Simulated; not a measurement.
# Mg2NiTe3: one candidate of a structure search, part 2 of 4

Aim: relax a trial structure of Mg2NiTe3 and see where it ends, then test the end with a random kick.

DFT PBE, scalar-relativistic, plane waves, PAW.

### Step 3. Coarse relaxation

input.yaml

```yaml
crystal:
  lattice:
    - [4.03441076, 0.0, 0.0]
    - [-2.01720538, 3.4939022, 0.0]
    - [0.0, 0.0, 20.96298016]
  atoms:
    - { symbol: Mg, position: [0.66666667, 0.33333333, 0.29795023] }
    - { symbol: Mg, position: [0.0, 0.0, 0.63128357] }
    - { symbol: Mg, position: [0.0, 0.0, 0.36871643] }
    - { symbol: Mg, position: [0.33333333, 0.66666667, 0.70204977] }
    - { symbol: Ni, position: [0.33333333, 0.66666667, 0.9646169], spin: 2.0 }
    - { symbol: Ni, position: [0.66666667, 0.33333333, 0.0353831], spin: 2.0 }
    - { symbol: Te, position: [0.66666667, 0.33333333, 0.42269878] }
    - { symbol: Te, position: [0.0, 0.0, 0.75603211] }
    - { symbol: Te, position: [0.33333333, 0.66666667, 0.08936544] }
    - { symbol: Te, position: [0.66666667, 0.33333333, 0.91063456] }
    - { symbol: Te, position: [0.0, 0.0, 0.24396789] }
    - { symbol: Te, position: [0.33333333, 0.66666667, 0.57730122] }
basis:
  ecutwfc: 420
kpoints:
  mp_grid: { grid: [6, 6, 1] }
hamiltonian:
  xc: pbe
scf:
  occupations: { method: gaussian, width: 0.1 }
  lower_state_search: "off"
output:
  forces: true
  stress: true
  eigenvalues: true
  populations: true
magnetization:
  spin_polarized: true
relax:
  adjacent_minimum: "off"
  f_tol: 0.04
  max_steps: 70
  cell: { stress_tol: 0.4 }
```

The run is started by

```console
> dft run input.yaml --threads 4 --pin off --max-ram 8192MiB --backend cpu --events-out ev --progress --plain --runs-dir out
```

Output:

```text
Warning: RAYON_NUM_THREADS=4 ignored (pool sized by the plan → 4); use --threads N
Engine: dft, x86_64-unknown-linux-gnu
Pseudopotentials: kind: paw
Pseudopotential: Mg, paw, valence charge 10, recommended cutoff 420 eV (normal), Mg.paw
Pseudopotential: Ni, paw, valence charge 18, recommended cutoff 420 eV (normal), Ni.paw
Pseudopotential: Te, paw, valence charge 16, recommended cutoff 420 eV (normal), Te.paw
Functional definition: PBE
  parameter kappa = 0.804
  parameter beta = 0.06672455060314922
  exchange = pbe_x(kappa = kappa, mu = beta*pi^2/3)
  correlation = pbe_c(beta = beta)
Crystal: 12 atoms, lattice volume = 295.491 Å³
Basis set: ecut = 420 eV, 5795 PW (Γ), exchange–correlation on 54×54×288 points (8 copies of the dense FFT grid, shifted against one another)
Bands: 106, of which v1, the nominal top of the filled ones, is band 86 counted from 1 (85 counted from 0)
Symmetry: 12 space group operations
Space group: P-3m1 (ITA 164), of the structure as read, at distance tolerance 6.7e-5 Å
Magnetic group: BNS 164.85 (UNI 1315), of the structure as read, at distance tolerance 6.7e-5 Å
k-points: 7 of 36
Non-local potential: Mg, projectors of the file, l = 0: 3, l = 1: 2, l = 2: 1
Non-local potential: Ni, projectors of the file, l = 0: 3, l = 1: 2, l = 2: 3, l = 3: 1
Non-local potential: Te, projectors of the file, l = 0: 2, l = 1: 2, l = 2: 2, l = 3: 2
PAW form: soft (Blöchl's): semilocal exchange-correlation on the pseudo side does not see the compensation charge
PAW one-centre angular grid: Mg, 110 points (default); XC on 64 Gauss nodes
PAW one-centre angular grid: Ni, 590 points (default); XC on 64 Gauss nodes
PAW one-centre angular grid: Te, 590 points (default); XC on 64 Gauss nodes
Initial density: superposition of atomic densities (chi_scale 0.1, normalization cell, long waves of neutral atoms (reshape's long-wave potential 3.91 eV rms, cloud 2.79 Å wide))
Starting moments: Σ|m| = 4 μB on 2 of 12 sites
Initial wavefunctions: pseudopotential atomic-orbital guess
Functional: x = pbe(κ = 0.804, μ = 0.2195149727645171), c = pbe(β = 0.06672455060314922)
SCF iter   1: F=—  HF=-61258.515215 eV  |F-HF|=—  |Δ(HF+E_count)|=         —  Δρ=8.02e-2 (↑3.38e-2 ↓8.02e-2)  dr2=1.66e1  dr2_m=8.12e0  M=1.124 μB ∫|m|=1.248 μB  β_m=0.30  ethr=3.10e-3  ⟨swp⟩=8.6  Hψ=6412  notcnv=0  defer=15
preconditioner: auto → Kerker (q_TF=auto, 2.493 Å⁻¹)  [metal: Δε(μ)=0.042 eV  Ē_g=8.766 eV  σ=0.100 eV  W_gap=0.23  n_scr=82 (ndim 8)  ℏωp=17.3 eV  f_vac=0.022  D(μ)=6.37/eV (n_scr^D=42)]
spin=Collinear: Kerker preconditioning applied to the charge; magnetization (m = ρ↑ − ρ↓) channel mixes plain (no charge-response kernel on spin).
SCF iter   2: F=—  HF=-61257.570833 eV  |F-HF|=—  |Δ(HF+E_count)|=   9.44e-1  Δρ=5.13e-2 (↑5.13e-2 ↓2.71e-2)  dr2=4.77e0  dr2_m=3.71e0  M=2.115 μB ∫|m|=2.192 μB  β_m=0.30  ethr=3.10e-3  ⟨swp⟩=2.9  Hψ=2070  notcnv=0  defer=184
Mixer restart at iter 2: flushing history
spin-set hold released at iteration 2 (the charge has settled, or the pull on large starting moments outlasts its swing): the magnetisation degrees of freedom join the quasi-Newton model from the next iteration; the mixer history was flushed
SCF iter   3: F=—  HF=-61257.445595 eV  |F-HF|=—  |Δ(HF+E_count)|=   1.25e-1  Δρ=5.17e-2 (↑2.98e-2 ↓5.17e-2)  dr2=5.51e0  dr2_m=4.27e0  M=1.424 μB ∫|m|=1.512 μB  β_m=0.65  ethr=2.77e-3  ⟨swp⟩=2.0  Hψ=1888  notcnv=0  defer=186
SCF iter   4: F=—  HF=-61257.497452 eV  |F-HF|=—  |Δ(HF+E_count)|=   5.19e-2  Δρ=3.31e-2 (↑3.31e-2 ↓7.99e-3)  dr2=2.31e0  dr2_m=9.33e-1  M=1.260 μB ∫|m|=1.364 μB  β_m=0.71  ethr=2.77e-3  ⟨swp⟩=2.7  Hψ=1939  notcnv=0  defer=189
SCF iter   5: F=—  HF=-61257.358659 eV  |F-HF|=—  |Δ(HF+E_count)|=   1.39e-1  Δρ=1.05e-2 (↑1.05e-2 ↓4.48e-3)  dr2=5.51e-1  dr2_m=3.10e-2  M=0.243 μB ∫|m|=0.309 μB  β_m=0.91  ethr=1.35e-3  ⟨swp⟩=2.7  Hψ=1782  notcnv=0  defer=190
SCF iter   6: F=—  HF=-61257.341631 eV  |F-HF|=—  |Δ(HF+E_count)|=   1.70e-2  Δρ=5.32e-3 (↑3.48e-3 ↓5.32e-3)  dr2=1.97e-1  dr2_m=4.72e-3  M=-0.056 μB ∫|m|=0.090 μB  β_m=0.89  ethr=3.20e-4  ⟨swp⟩=1.8  Hψ=1774  notcnv=0  defer=187
SCF iter   7: F=—  HF=-61257.329883 eV  |F-HF|=—  |Δ(HF+E_count)|=   1.17e-2  Δρ=3.55e-3 (↑3.55e-3 ↓7.10e-4)  dr2=7.26e-2  dr2_m=6.66e-3  M=-0.073 μB ∫|m|=0.091 μB  β_m=0.95  ethr=1.14e-4  ⟨swp⟩=2.0  Hψ=1616  notcnv=0  defer=187
SCF iter   8: F=—  HF=-61257.334489 eV  |F-HF|=—  |Δ(HF+E_count)|=   4.61e-3  Δρ=2.96e-3 (↑2.96e-3 ↓2.03e-3)  dr2=9.48e-2  dr2_m=6.28e-4  M=-0.024 μB ∫|m|=0.031 μB  β_m=0.92  ethr=4.22e-5  ⟨swp⟩=1.1  Hψ=1713  notcnv=0  defer=185
SCF iter   9: F=—  HF=-61257.328212 eV  |F-HF|=—  |Δ(HF+E_count)|=   6.28e-3  Δρ=1.09e-3 (↑1.09e-3 ↓7.03e-4)  dr2=1.03e-2  dr2_m=2.03e-3  M=0.045 μB ∫|m|=0.056 μB  β_m=0.87  ethr=4.22e-5  ⟨swp⟩=2.0  Hψ=1540  notcnv=0  defer=185
SCF iter  10: F=—  HF=-61257.328386 eV  |F-HF|=—  |Δ(HF+E_count)|=   1.74e-4  Δρ=6.61e-4 (↑3.61e-4 ↓6.61e-4)  dr2=9.66e-3  dr2_m=1.26e-4  M=0.010 μB ∫|m|=0.017 μB  β_m=0.94  ethr=6.01e-6  ⟨swp⟩=1.9  Hψ=1456  notcnv=0  defer=185
SCF iter  11: F=—  HF=-61257.327813 eV  |F-HF|=—  |Δ(HF+E_count)|=   5.73e-4  Δρ=5.82e-4 (↑1.40e-4 ↓5.82e-4)  dr2=4.34e-3  dr2_m=2.68e-4  M=0.019 μB ∫|m|=0.021 μB  β_m=0.86  ethr=5.62e-6  ⟨swp⟩=1.5  Hψ=1315  notcnv=0  defer=185
SCF iter  12: F=—  HF=-61257.327505 eV  |F-HF|=—  |Δ(HF+E_count)|=   3.08e-4  Δρ=3.06e-4 (↑2.10e-4 ↓3.06e-4)  dr2=1.96e-3  dr2_m=2.79e-5  M=0.006 μB ∫|m|=0.007 μB  β_m=0.89  ethr=2.52e-6  ⟨swp⟩=1.8  Hψ=1363  notcnv=0  defer=185
SCF iter  13: F=—  HF=-61257.327464 eV  |F-HF|=—  |Δ(HF+E_count)|=   4.13e-5  Δρ=3.35e-4 (↑3.35e-4 ↓2.75e-4)  dr2=1.49e-3  dr2_m=5.44e-6  M=-0.001 μB ∫|m|=0.004 μB  β_m=0.77  ethr=1.14e-6  ⟨swp⟩=1.6  Hψ=1383  notcnv=0  defer=185
SCF iter  14: F=—  HF=-61257.327366 eV  |F-HF|=—  |Δ(HF+E_count)|=   9.81e-5  Δρ=1.28e-4 (↑1.28e-4 ↓1.17e-4)  dr2=3.27e-4  dr2_m=3.07e-7  M=-0.001 μB ∫|m|=0.001 μB  β_m=0.79  ethr=8.65e-7  ⟨swp⟩=1.5  Hψ=1412  notcnv=0  defer=185
SCF iter  15: F=—  HF=-61257.327338 eV  |F-HF|=—  |Δ(HF+E_count)|=   2.77e-5  Δρ=3.42e-5 (↑2.23e-5 ↓3.42e-5)  dr2=3.94e-5  dr2_m=7.41e-7  M=0.000 μB ∫|m|=0.001 μB  β_m=0.89  ethr=1.90e-7  ⟨swp⟩=1.9  Hψ=1535  notcnv=0  defer=185
SCF iter  16: F=—  HF=-61257.327430 eV  |F-HF|=—  |Δ(HF+E_count)|=   9.19e-5  Δρ=1.10e-5 (↑1.05e-5 ↓1.10e-5)  dr2=9.31e-6  dr2_m=3.32e-8  M=0.000 μB ∫|m|=0.000 μB  β_m=0.95  ethr=2.29e-8  ⟨swp⟩=1.9  Hψ=2141  notcnv=0  defer=185
SCF iter  17: F=—  HF=-61257.327429 eV  |F-HF|=—  |Δ(HF+E_count)|=   8.34e-7  Δρ=2.15e-5 (↑2.15e-5 ↓1.84e-5)  dr2=7.42e-6  dr2_m=7.65e-9  M=-0.000 μB ∫|m|=0.000 μB  β_m=0.84  ethr=5.41e-9  ⟨swp⟩=2.0  Hψ=1607  notcnv=0  defer=185
SCF iter  18: F=—  HF=-61257.327429 eV  |F-HF|=—  |Δ(HF+E_count)|=   5.58e-7  Δρ=6.15e-6 (↑6.15e-6 ↓4.55e-6)  dr2=6.94e-7  dr2_m=9.77e-9  M=0.000 μB ∫|m|=0.000 μB  β_m=0.92  ethr=4.31e-9  ⟨swp⟩=2.0  Hψ=1539  notcnv=0  defer=185
SCF iter  19: F=—  HF=-61257.327429 eV  |F-HF|=—  |Δ(HF+E_count)|=   8.57e-8  Δρ=4.59e-6 (↑4.10e-6 ↓4.59e-6)  dr2=3.15e-7  dr2_m=2.34e-9  M=0.000 μB ∫|m|=0.000 μB  β_m=0.96  ethr=4.04e-10  ⟨swp⟩=2.0  Hψ=1676  notcnv=0  defer=185
SCF iter  20: F=—  HF=-61257.327429 eV  |F-HF|=—  |Δ(HF+E_count)|=   3.77e-8  Δρ=7.12e-6 (↑7.12e-6 ↓6.56e-6)  dr2=5.56e-7  dr2_m=4.59e-10  M=0.000 μB ∫|m|=0.000 μB  β_m=0.70  ethr=1.83e-10  ⟨swp⟩=2.0  Hψ=1997  notcnv=0  defer=185
iter 21 did not close the SCF: its close was put off for a magnetic moment that had not settled (scf_convergence_deferred on its scf_iter line)
SCF iter  21: F=-61257.327429 eV  HF=-61257.327429 eV  |F-HF|=4.50e-8  |Δ(HF+E_count)|=   4.38e-8  Δρ=1.73e-6 (↑1.36e-6 ↓1.73e-6)  dr2=5.14e-8  dr2_m=1.84e-10  M=-0.000 μB ∫|m|=0.000 μB  β_m=0.85  ethr=5.81e-11  ⟨swp⟩=10.9  Hψ=7365  notcnv=0
iter 22 did not close the SCF: its close was put off for a magnetic moment that had not settled (scf_convergence_deferred on its scf_iter line)
SCF iter  22: F=-61257.327429 eV  HF=-61257.327429 eV  |F-HF|=7.47e-9  |Δ(HF+E_count)|=   2.02e-9  Δρ=6.70e-7 (↑2.84e-7 ↓6.70e-7)  dr2=8.40e-9  dr2_m=1.76e-10  M=-0.000 μB ∫|m|=0.000 μB  β_m=0.90  ethr=2.99e-11  ⟨swp⟩=2.0  Hψ=4085  notcnv=0
SCF iter  23: F=-61257.327429 eV  HF=-61257.327429 eV  |F-HF|=2.54e-9  |Δ(HF+E_count)|=  4.00e-10  Δρ=5.84e-7 (↑5.84e-7 ↓3.50e-7)  dr2=2.66e-9  dr2_m=4.98e-11  M=-0.000 μB ∫|m|=0.000 μB  ethr=4.88e-12  ⟨swp⟩=1.9  Hψ=3226  notcnv=0
WARN: the starting moments were not kept: the SCF closed with an absolute magnetisation of 1.1e-5 μB, where they sum to 4 μB in size (2 sites). That is at most 0.1 of that sum. Measured as dr2_m measures the in/out step, that magnetisation stands 8.7e-11 eV from none, at or under the dr2_threshold of 1.0e-7 eV: it is no larger than a step whose dr2_m would equal this threshold. The system may hold no moment; this SCF shows only that its start led to no more than that. To try another start: raise the starting moments (crystal.atoms[].spin, magnetization.per_species, magnetization.initial_magnetization, or on a non-collinear deck that types none of these the spinor_matrix: blocks that start its atoms; where the total moment is fixed, keep their sum and leave initial_magnetization as it is; typed ones take the place of any that the run laid by itself, positive ones on a crystal's lanthanoids without a Hubbard term where scf.initial_density.shell_occupations: [] is typed) or, if the notice of its spin-set hold's release reads "site moments contracting" or "site moments show no strong build", lengthen the hold (scf.mixing.spin_hold: { on: { confirm: 4 } }). Each may lead to a state that holds a moment. A second SCF, from the converged charge density, with the starting moments and any scf.initial_density.shell_occupations laid on it anew, would have followed, and was not run: the deck does not ask for one (magnetization.retry_lost_moments is false, the default). To let it run, set magnetization.retry_lost_moments: true and run the deck again, where that key's refused combinations let it; where memory then withholds it, that run's warning says so.
SCF 1 converged in 23 iterations: F = -61257.327429 eV  dr2 = 2.66e-9
relax step   1: F+E_penalty+E_count = -61257.32742882 eV  Δ(F+E_penalty+E_count) = +0.000e0 eV  max|allowed force component| = 2.032e0 eV/Å  Δτ_max = 0.0000 Å  P = +11.152 GPa  Ω = 295.491 Å³  (23 SCF iters, dr2 threshold 1.00e-7 eV, accepted)
[... from here on, the SCF cycles and remarks between the steps are left out ...]
relax step   2: F+E_penalty+E_count = -61259.82750393 eV  Δ(F+E_penalty+E_count) = -2.500e0 eV  max|allowed force component| = 7.515e-1 eV/Å  Δτ_max = 0.1671 Å  P = +2.559 GPa  Ω = 331.681 Å³  energy of the carried Pulay correction = -4.963e-3 eV  (11 SCF iters, dr2 threshold 1.20e-6 eV, accepted)
relax step   3: F+E_penalty+E_count = -61260.45805451 eV  Δ(F+E_penalty+E_count) = -6.306e-1 eV  max|allowed force component| = 4.558e-1 eV/Å  Δτ_max = 0.1948 Å  P = +0.887 GPa  Ω = 366.790 Å³  energy of the carried Pulay correction = -9.264e-3 eV  (18 SCF iters, dr2 threshold 1.20e-6 eV, accepted)
relax step   4: F+E_penalty+E_count = -61260.54587578 eV  Δ(F+E_penalty+E_count) = -8.782e-2 eV  max|allowed force component| = 1.789e-1 eV/Å  Δτ_max = 0.1131 Å  P = +0.204 GPa  Ω = 375.329 Å³  energy of the carried Pulay correction = -1.024e-2 eV  (11 SCF iters, dr2 threshold 1.20e-6 eV, accepted)
relax step   5: F+E_penalty+E_count = -61260.56255678 eV  Δ(F+E_penalty+E_count) = -1.668e-2 eV  max|allowed force component| = 7.223e-2 eV/Å  Δτ_max = 0.0669 Å  P = +0.019 GPa  Ω = 378.401 Å³  energy of the carried Pulay correction = -1.059e-2 eV  (17 SCF iters, dr2 threshold 1.20e-6 eV, accepted)
relax step   6: F+E_penalty+E_count = -61260.56382347 eV  Δ(F+E_penalty+E_count) = -1.267e-3 eV  max|allowed force component| = 4.697e-2 eV/Å  Δτ_max = 0.0210 Å  P = -0.034 GPa  Ω = 378.535 Å³  energy of the carried Pulay correction = -1.060e-2 eV  (15 SCF iters, dr2 threshold 3.26e-7 eV, accepted)
relax step   7: F+E_penalty+E_count = -61260.56412008 eV  Δ(F+E_penalty+E_count) = -2.966e-4 eV  max|allowed force component| = 2.428e-3 eV/Å  Δτ_max = 0.0076 Å  P = +0.006 GPa  Ω = 379.390 Å³  energy of the carried Pulay correction = -1.070e-2 eV  (10 SCF iters, dr2 threshold 1.38e-7 eV, accepted)
relax step   8: F+E_penalty+E_count = -61260.59972483 eV  Δ(F+E_penalty+E_count) = -3.560e-2 eV  max|allowed force component| = 3.962e-3 eV/Å  Δτ_max = 0.0000 Å  P = +0.222 GPa  Ω = 379.390 Å³  stress off target by 2.72e-1 GPa  SCF on the basis re-selected at this cell (its energy is not comparable with the rows above)  (8 SCF iters)
basis re-selected at this cell: Δ(F+E_penalty+E_count) = -3.560e-2 eV, ΔP = +0.216 GPa vs the last step (what re-selecting the basis moved, of the pressure what is left beyond the Pulay correction that the steps carried, after the strain that the cell walked since its last selection, with what the two solves' SCF thresholds leave and, on support functions, any second-order correction that the steps lacked; it is no measure of the basis error at this ecutwfc). The dense FFT grid was sized anew with the basis: this SCF ran on 30×30×150 points, the steps before it on 27×27×144, so part of this shift can come from that change (see relax.cell in the input reference). This SCF's stress stands 2.72e-1 GPa from its target on what of the cell is left free (relax.cell.stress_tol is 4.00e-1 GPa) and its largest allowed force component is 3.96e-3 eV/Å (relax.f_tol is 4.00e-2 eV/Å): within both
SCF converged after 8 iterations
Magnetization: -0.0000 μB (86.0000 up, 86.0000 down)
Absolute magnetization: 0.0000 μB (∫|ρ↑−ρ↓|, with the PAW one-centre terms)
Spin contamination: 0.0000 ħ² per cell (⟨S²⟩ above its minimum at these occupations)
Per-site moments (μB) at R_I (Å): [(-1.7297772917044538e-9, 1.12962588371776), (-3.487445187246912e-9, 1.1296051236313127), (-3.48744519061851e-9, 1.1296051236313134), (-1.7297773106848994e-9, 1.1296258837177597), (-9.448117510403958e-6, 1.015253504518659), (-9.448117510364491e-6, 1.0152535045186604), (1.641947749933363e-10, 1.1296051236313134), (-2.907763749237227e-10, 1.1296258837177597), (-1.0699340135973712e-6, 1.015253504518659), (-1.0699340135154587e-6, 1.0152535045186604), (-2.907765531541806e-10, 1.12962588371776), (1.6419492469619817e-10, 1.1296051236313127)]
Free energy (F): -61260.599725 eV
Harris-Foulkes:  -61260.599725 eV  (|F-HF|=1.85e-9)
Internal energy: -61260.573022 eV  (E = F + TS)
E sigma→0 (E₀):  -61260.586373 eV
Entropy (-TS):   -0.026703 eV (-2.225 meV/atom)
Fermi energy:    6.197551 eV
--- Per-component energies (eV) ---
  E_band       = -4198.640519
  E_kinetic    = 1951.332496
  E_local      = -35257.869137  (includes V_loc(G=0)·N_el)
  E_nonlocal   = -190.777721
  E_hartree    = 16879.212176
  E_xc         = -1027.367111
  E_vxc        = -987.748277  (∫ρ·V_xc dr)
  E_paw        = -32419.532981  (= ΣΔE_a)
  E_vpaw       = -3472.009490  (= ΣTr[D̂ρ^β])
  E_aug_tail   = -0.000114  (compensation charges beyond the density's cutoff)
  E_ewald      = -11195.570631
  E_smearing   = -0.026703  (= −TS)
  E_closure    = -0.000000  (closes the sum)
  Σ components = -61260.599725   (vs F -61260.599725, Δ=0.00e0)
--- Forces (eV/Å), atoms counted from 1 ---
  atom   1  Mg    -0.00000000     0.00000000     0.00235213
  atom   2  Mg     0.00000000     0.00000000     0.00174276
  atom   3  Mg     0.00000000    -0.00000000    -0.00174276
  atom   4  Mg     0.00000000    -0.00000000    -0.00235213
  atom   5  Ni     0.00000000     0.00000000     0.00396210
  atom   6  Ni     0.00000000    -0.00000000    -0.00396210
  atom   7  Te     0.00000000    -0.00000000     0.00055281
  atom   8  Te     0.00000000    -0.00000000    -0.00107539
  atom   9  Te     0.00000000     0.00000000    -0.00342307
  atom  10  Te     0.00000000    -0.00000000     0.00342307
  atom  11  Te    -0.00000000     0.00000000     0.00107539
  atom  12  Te    -0.00000000     0.00000000    -0.00055281
  max |Σ_I F_I| component: 2.63e-17 eV/Å
--- Stress (GPa, compression-positive) ---
        0.272202      -0.000000      -0.000000
        0.000000       0.272202      -0.000000
       -0.000000      -0.000000       0.120239
  P = ⅓ Tr σ = 0.2215 GPa (2.215 kbar)
--- Band table (eV; the first three rows and the last of 14) ---
  k-point 0 ↑: bands = ["-96.6718", "-96.6714", "-70.0266", "-70.0266", "-70.0218", "-70.0218", "-57.2800", "-57.2772", "-56.9982", "-56.9982", "-56.9956", "-56.9956", "-36.7875", "-36.7875", "-36.7803", "-36.7803", "-36.7803", "-36.7803", "-36.7793", "-36.7793", "-36.7730", "-36.7730", "-36.7730", "-36.7730", "-30.8015", "-30.8011", "-30.7812", "-30.7812", "-30.7786", "-30.7786", "-30.7619", "-30.7619", "-30.7616", "-30.7616", "-30.1629", "-30.1629", "-30.1564", "-30.1564", "-30.1564", "-30.1564", "-30.1537", "-30.1537", "-30.1474", "-30.1474", "-30.1473", "-30.1473", "-30.1436", "-30.1436", "-30.1436", "-30.1436", "-30.1349", "-30.1349", "-30.1348", "-30.1348", "-5.8666", "-5.3521", "-5.3259", "-4.9568", "-4.9104", "-4.8211", "1.7233", "1.9959", "2.3799", "3.0491", "3.1134", "3.1134", "3.1750", "3.1750", "4.1382", "4.5350", "4.5350", "4.6080", "4.6080", "4.6161", "4.6174", "4.6254", "4.6254", "4.9762", "4.9762", "4.9963", "4.9963", "5.0335", "5.0335", "6.5850", "6.5850", "7.0792", "7.3724", "7.3724", "8.0348", "8.2807", "8.3059", "8.4846", "8.7313", "9.1993", "10.2534", "10.3605", "10.3605", "10.3924", "10.3924", "10.4345", "10.7139", "10.7139", "10.8174", "10.8174", "11.3900", "11.3900"]
[... 3 lines left out ...]
--- Relaxed structure (7 steps of the walk, 7 accepted, 1 SCFs on fresh bases) ---
  F+E_penalty+E_count = -61260.59972483 eV   max|allowed force component| = 3.962e-3 eV/Å   (the final SCF, on the basis selected at the relaxed cell)
  cell:  # Å, volume = 379.3895 Å³
    - [4.439117559347992, -6.221637442150658e-34, 0.0]
    - [-2.219558779673996, 3.844388576780937, -1.1853811371685591e-32]
    - [0.0, -7.112139897324516e-32, 22.231122870053554]
  atoms:
    - { symbol: Mg, position: [0.6666666666666665, 0.33333333333333326, 0.2781024969987286] }
    - { symbol: Mg, position: [-6.914590160467718e-34, -2.146719265438921e-33, 0.6333706924670625] }
    - { symbol: Mg, position: [1.3344861827762049e-34, 9.033982643430552e-34, 0.36662930753293743] }
    - { symbol: Mg, position: [0.33333333333333326, 0.6666666666666665, 0.7218975030012715] }
    - { symbol: Ni, position: [0.33333333333333326, 0.6666666666666665, 0.9576307509516214] }
    - { symbol: Ni, position: [0.6666666666666665, 0.33333333333333326, 0.042369249048378715] }
    - { symbol: Te, position: [0.6666666666666665, 0.33333333333333326, 0.41001878798524766] }
    - { symbol: Te, position: [2.7937502812934714e-33, 5.46020035702938e-33, 0.7652934099236262] }
    - { symbol: Te, position: [0.33333333333333326, 0.6666666666666665, 0.06834133590054092] }
    - { symbol: Te, position: [0.6666666666666665, 0.33333333333333326, 0.9316586640994592] }
    - { symbol: Te, position: [-1.6455983110030623e-33, -3.800397444236376e-33, 0.2347065900763739] }
    - { symbol: Te, position: [0.33333333333333326, 0.6666666666666665, 0.5899812120147524] }
--- Löwdin populations: 12 sites ---
  site symbol       q [e]    m [muB]
     0     Mg      8.7211    -0.0000
     1     Mg      8.7218    -0.0000
     2     Mg      8.7218    -0.0000
     3     Mg      8.7211    -0.0000
     4     Ni     17.5719    -0.0000
     5     Ni     17.5719    -0.0000
     6     Te     17.0666    -0.0000
     7     Te     17.0609     0.0000
     8     Te     16.1920    -0.0000
     9     Te     16.1920    -0.0000
    10     Te     17.0609     0.0000
    11     Te     17.0666    -0.0000
  spilling = 0.007740 (of n_electrons = 172.000000)
```

Wall time 3.2 min (4 threads of Intel Xeon at 2.50GHz (Skylake/Cascade Lake), shared host); peak memory 1.4 GiB.

Relaxation path:

| step | energy from step 1 (eV/cell) | largest force component (eV/Å) | pressure (GPa) | volume (Å³) |
| --- | --- | --- | --- | --- |
| 1 | 0.0000 | 2.0317 | 11.15 | 295.49 |
| 2 | -2.5001 | 0.7515 | 2.56 | 331.68 |
| 3 | -3.1306 | 0.4558 | 0.89 | 366.79 |
| 4 | -3.2184 | 0.1789 | 0.20 | 375.33 |
| 5 | -3.2351 | 0.0722 | 0.02 | 378.40 |
| 6 | -3.2364 | 0.0470 | -0.03 | 378.54 |
| 7 | -3.2367 | 0.0024 | 0.01 | 379.39 |
| 8 | -3.2723 | 0.0040 | 0.22 | 379.39 |

Step 1 is the start. Step 8 repeats the geometry before it on a plane-wave basis chosen anew for that cell, so its energy need not be comparable with the rows above.

|  | before | after | change |
| --- | --- | --- | --- |
| a (Å) | 4.034 | 4.439 | +10.0 % |
| b (Å) | 4.034 | 4.439 | +10.0 % |
| c (Å) | 20.963 | 22.231 | +6.0 % |
| volume (Å³/atom) | 24.62 | 31.62 | +28.4 % |
| shortest distance (Å) | 2.590 | 2.461 | -5.0 % |
| space group (0.01 Å) | P-3m1 | P-3m1 | same |

Forces and stress were held to the start's 12 operations: a distortion of lower symmetry was not tested.

By site:

| atom | Löwdin electrons |
| --- | --- |
| Mg1 | 8.72 |
| Mg2 | 8.72 |
| Mg3 | 8.72 |
| Mg4 | 8.72 |
| Ni5 | 17.57 |
| Ni6 | 17.57 |
| Te7 | 17.07 |
| Te8 | 17.06 |
| Te9 | 16.19 |
| Te10 | 16.19 |
| Te11 | 17.06 |
| Te12 | 17.07 |

The Löwdin counts miss 1.33 of the 172 electrons, which the atomic orbitals do not span, so they are no charges.

(Part 2 of 4 ends here.)
